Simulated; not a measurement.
# LaSi2Ru3: elastic constants

Aim: for LaSi2Ru3, relax the cell, relax to small forces and stress and compute the elastic constants.

Program: an electronic-structure code. Level of theory: DFT PBEsol, scalar-relativistic, plane waves, PAW. These are calculated values, not measurements.

## (1) The structure to begin with

It takes space group P6/mmm (No. 191, hexagonal). The conventional cell has a = 5.799 Å, b = 5.799 Å, c = 3.492 Å, α = 90.00°, β = 90.00°, γ = 120.00°. La (site symmetry 6/mmm) is surrounded by 6 Si at 3.35 Å and 12 Ru at 3.38 Å and 2 La at 3.49 Å. Around Si (site symmetry -6m2) lie 6 Ru at 2.42 Å and 3 La at 3.35 Å. Ru (site symmetry mmm) has 4 Si at 2.42 Å as nearest neighbours.

Structure file:

```
CELL_PARAMETERS angstrom
5.79927 0.00000 0.00000
-2.89963 5.02231 0.00000
0.00000 0.00000 3.49226
ATOMIC_POSITIONS crystal
La 0.00000 0.00000 0.00000
Si 0.33333 0.66667 0.00000
Si 0.66667 0.33333 0.00000
Ru 0.00000 0.50000 0.50000
Ru 0.50000 0.50000 0.50000
Ru 0.50000 0.00000 0.50000
```

Source of the structure: the Materials Project (structure only).

## (2) Probe: one point at the start

Input file input.yaml:

```yaml
crystal:
  lattice:
    - [5.7992682549, 0.0, 0.0]
    - [-2.8996341274, 5.0223136321, 0.0]
    - [0.0, 0.0, 3.49226]
  atoms:
    - { symbol: La, position: [0.0, 0.0, 0.0] }
    - { symbol: Si, position: [0.33333333, 0.66666667, 0.0] }
    - { symbol: Si, position: [0.66666667, 0.33333333, 0.0] }
    - { symbol: Ru, position: [0.0, 0.5, 0.5] }
    - { symbol: Ru, position: [0.5, 0.5, 0.5] }
    - { symbol: Ru, position: [0.5, 0.0, 0.5] }
basis:
  ecutwfc: 420
kpoints:
  mp_grid: { grid: [6, 6, 6] }
hamiltonian:
  xc: pbesol
scf:
  occupations: { method: gaussian, width: 0.1 }
output:
  forces: true
  stress: true
  eigenvalues: true
```

Started as:

```sh
dft run input.yaml --threads 2 --pin off --max-ram 5120MiB --backend cpu --events-out ev --progress --plain --runs-dir out
```

Standard output (excerpt; [...] marks lines left out):

```text
Warning: RAYON_NUM_THREADS=2 ignored (pool sized by the plan → 2); use --threads N
[...]
Pseudopotentials: kind: paw
Pseudopotential: La, paw, valence charge 11, recommended cutoff 420 eV (normal), La.paw
Pseudopotential: Si, paw, valence charge 4, recommended cutoff 420 eV (normal), Si.paw
Pseudopotential: Ru, paw, valence charge 16, recommended cutoff 420 eV (normal), Ru.paw
Functional definition: PBEsol
[...]
Crystal: 6 atoms, lattice volume = 101.715 Å³
Basis set: ecut = 420 eV, 1979 PW (Γ), exchange–correlation on 80×80×48 points (8 copies of the dense FFT grid, shifted against one another)
Bands: 41, of which v1, the nominal top of the filled ones, is band 34 counted from 1 (33 counted from 0)
[...]
SCF converged after 7 iterations
Free energy (F): -24857.525676 eV
[...]
E sigma→0 (E₀):  -24857.509078 eV
Entropy (-TS):   -0.033195 eV (-5.533 meV/atom)
Fermi energy:    15.634861 eV
[...]
--- Forces (eV/Å), atoms counted from 1 ---
  atom   1  La     0.00000000     0.00000000     0.00000000
  atom   2  Si     0.00000000     0.00000000    -0.00000000
  atom   3  Si    -0.00000000    -0.00000000     0.00000000
  atom   4  Ru     0.00000000    -0.00000000     0.00000000
  atom   5  Ru    -0.00000000     0.00000000     0.00000000
  atom   6  Ru     0.00000000     0.00000000     0.00000000
[...]
--- Stress (GPa, compression-positive) ---
       -6.871607      -0.000000      -0.000000
       -0.000000      -6.871607       0.000000
       -0.000000       0.000000      -4.309168
  P = ⅓ Tr σ = -6.0175 GPa (-60.175 kbar)
--- Band table (eV; the first three rows and the last of 28) ---
[...]
```

Run time: 6.5 s. Hardware: 2 threads of AMD EPYC (Zen 3), shared host; peak memory 0.47 GiB.

From the probe: pressure -6.0 GPa, largest force 0.00 eV/Å, gap on this mesh none (metal). The gap decides the next run's mesh: 9×9×10 points.

[end of part 1 of 4]
